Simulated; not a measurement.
Program: an electronic-structure code.

Input file:

```yaml
crystal:
  lattice:
    - [5.67228, 0.0, 0.0]
    - [-2.83614, 4.912339, 0.0]
    - [0.0, 0.0, 16.17972]
  atoms:
    - { symbol: W, position: [0.0, 0.0, 0.0618058] }
    - { symbol: C, position: [0.33329601, 0.16666907, 0.14470389] }
    - { symbol: W, position: [2.283e-05, -1.999e-05, 0.24073755] }
    - { symbol: C, position: [0.33370722, 0.16673727, 0.31169006] }
    - { symbol: W, position: [0.0, 0.5, 0.0618058] }
    - { symbol: C, position: [0.33333911, 0.66666167, 0.14466813] }
    - { symbol: W, position: [-1.548e-05, 0.49999121, 0.24056219] }
    - { symbol: C, position: [0.33331463, 0.66669893, 0.31168635] }
    - { symbol: W, position: [0.5, 0.0, 0.0618058] }
    - { symbol: C, position: [0.83335956, 0.16664671, 0.14470092] }
    - { symbol: W, position: [0.50001575, 2.328e-05, 0.24055786] }
    - { symbol: C, position: [0.83318529, 0.166809, 0.31164852] }
    - { symbol: W, position: [0.5, 0.5, 0.0618058] }
    - { symbol: C, position: [0.83333426, 0.66670504, 0.14470444] }
    - { symbol: W, position: [0.50000671, 0.49999772, 0.24064828] }
    - { symbol: C, position: [0.83326209, 0.6662978, 0.31169214] }
    - { symbol: H, position: [0.2957672, 0.70717452, 0.4536581] }
    - { symbol: H, position: [0.27936041, 0.72479892, 0.4992421] }
basis:
  ecutwfc: 420.0
kpoints:
  mp_grid: { grid: [5, 5, 1] }
hamiltonian:
  xc: pbe
  dispersion: d3bj
  pseudopotentials: { kind: paw, paw: { folder: soft_1 } }
scf:
  occupations: { method: fermi_dirac, width: 0.05 }
  lower_state_search: "off"
  max_iter: 90
neb:
  images: 5
  f_tol: 0.03
  initial_path: idpp
  max_iterations: 8
  optimiser: lbfgs
  constraints: [{ sites: [0, 4, 8, 12] }]
  final_atoms:
    - { symbol: W, position: [0.0, 0.0, 0.06180577] }
    - { symbol: C, position: [0.33205102, 0.1660255, 0.14449284] }
    - { symbol: W, position: [0.0, 0.0, 0.23872011] }
    - { symbol: C, position: [0.34324485, 0.17162242, 0.31271494] }
    - { symbol: W, position: [-3.0e-08, 0.49999997, 0.06180577] }
    - { symbol: C, position: [0.33333332, 0.66666664, 0.14519962] }
    - { symbol: W, position: [0.000674, 0.50033699, 0.24068414] }
    - { symbol: C, position: [0.33333332, 0.66666664, 0.31966528] }
    - { symbol: W, position: [0.50000003, 1.0e-08, 0.06180577] }
    - { symbol: C, position: [0.83397452, 0.1660255, 0.14449284] }
    - { symbol: W, position: [0.49966301, -0.00067402, 0.24068414] }
    - { symbol: C, position: [0.8283776, 0.17162242, 0.31271494] }
    - { symbol: W, position: [0.50000001, 0.49999997, 0.06180577] }
    - { symbol: C, position: [0.8339745, 0.66794896, 0.14449284] }
    - { symbol: W, position: [0.49966299, 0.50033699, 0.24068414] }
    - { symbol: C, position: [0.82837758, 0.65675512, 0.31271494] }
    - { symbol: H, position: [0.33333332, 0.66666664, 0.38685659] }
    - { symbol: H, position: [-4.0e-08, 0.99999996, 0.35009166] }
  order_check: true
  spring: -5.0
```

Run as:

```bash
$ dft run input.yaml --threads 4 --pin off --max-ram 10240MiB --backend cpu --events-out ev --progress --plain --runs-dir out
```

Question: Does this input run?

Answer: The program refused the input.

```
Error: invalid value for `neb.spring`: must be finite and > 0; got -5 eV/Å²
```

Timing: the PBE-D3(BJ) path search behind this (18 atoms in its input) lasted 0.02 s of wall time on 4 threads of Arm Neoverse V2. The host was shared with other jobs. The program was a development build.
